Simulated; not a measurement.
The system is Ta2O5.

```
Ta O
1.0
     3.67700    0.00000    0.00000
     0.00000    3.89700    0.00000
     0.00000    0.00000    6.21700
Ta O
2 5
Direct
  0.00000 0.00000 0.00000
  0.50000 0.00000 0.50000
  0.00000 0.50000 0.00000
  0.50000 0.00000 0.00000
  0.50000 0.50000 0.50000
  0.00000 0.00000 0.68100
  0.00000 0.00000 0.31900
```

Program: an electronic-structure code. Alike in all runs: potentials or basis built-in PAW; no spin polarisation; cell as given; smearing fermi-dirac 0.05 eV.

Task: Order these runs on this cell by their band gap on the k mesh, lowest first.
A. level PBE; k mesh 3 × 3 × 2; cutoff (eV) 420; mesh quality coarse
B. level r2SCAN+U; U Ta d U = 6.2 eV; k mesh 7 × 7 × 5; cutoff (eV) 500; points for each segment of the path 10; hubbard projectors ortho-atomic (the default); double counting fll (the default); mesh quality not flagged
C. level LDA+U; U Ta d U = 8 eV; k mesh 7 × 7 × 5; cutoff (eV) 420; points for each segment of the path 10; hubbard projectors ortho-atomic (the default); double counting fll (the default); mesh quality not flagged

Result: A (0.68 eV), C (1.07 eV), B (1.36 eV).

Caveats: some runs use coarse meshes; spin-orbit coupling is left out, which moves the levels of the heavy elements; the k mesh misses the band edges, so the gap on the mesh is wider than the one along the path (some runs); odd divisions of the mesh miss points on the zone boundary, where band edges often lie, so the gap on the mesh can be too wide (some runs).

Wall-clock times with 7 atoms in the input: PBE single point, 0.56 s; LDA+U band structure, 9.5 s; r2SCAN+U band structure, 13 s. They ran on 4 threads of Arm Neoverse V2. Launch command: `dft run input.yaml --threads 4 --pin off --max-ram 11264MiB --backend cpu --events-out ev --progress --plain --runs-dir out`. Each time covers all that its run computed. The hosts were shared with other jobs. The program was a development build.
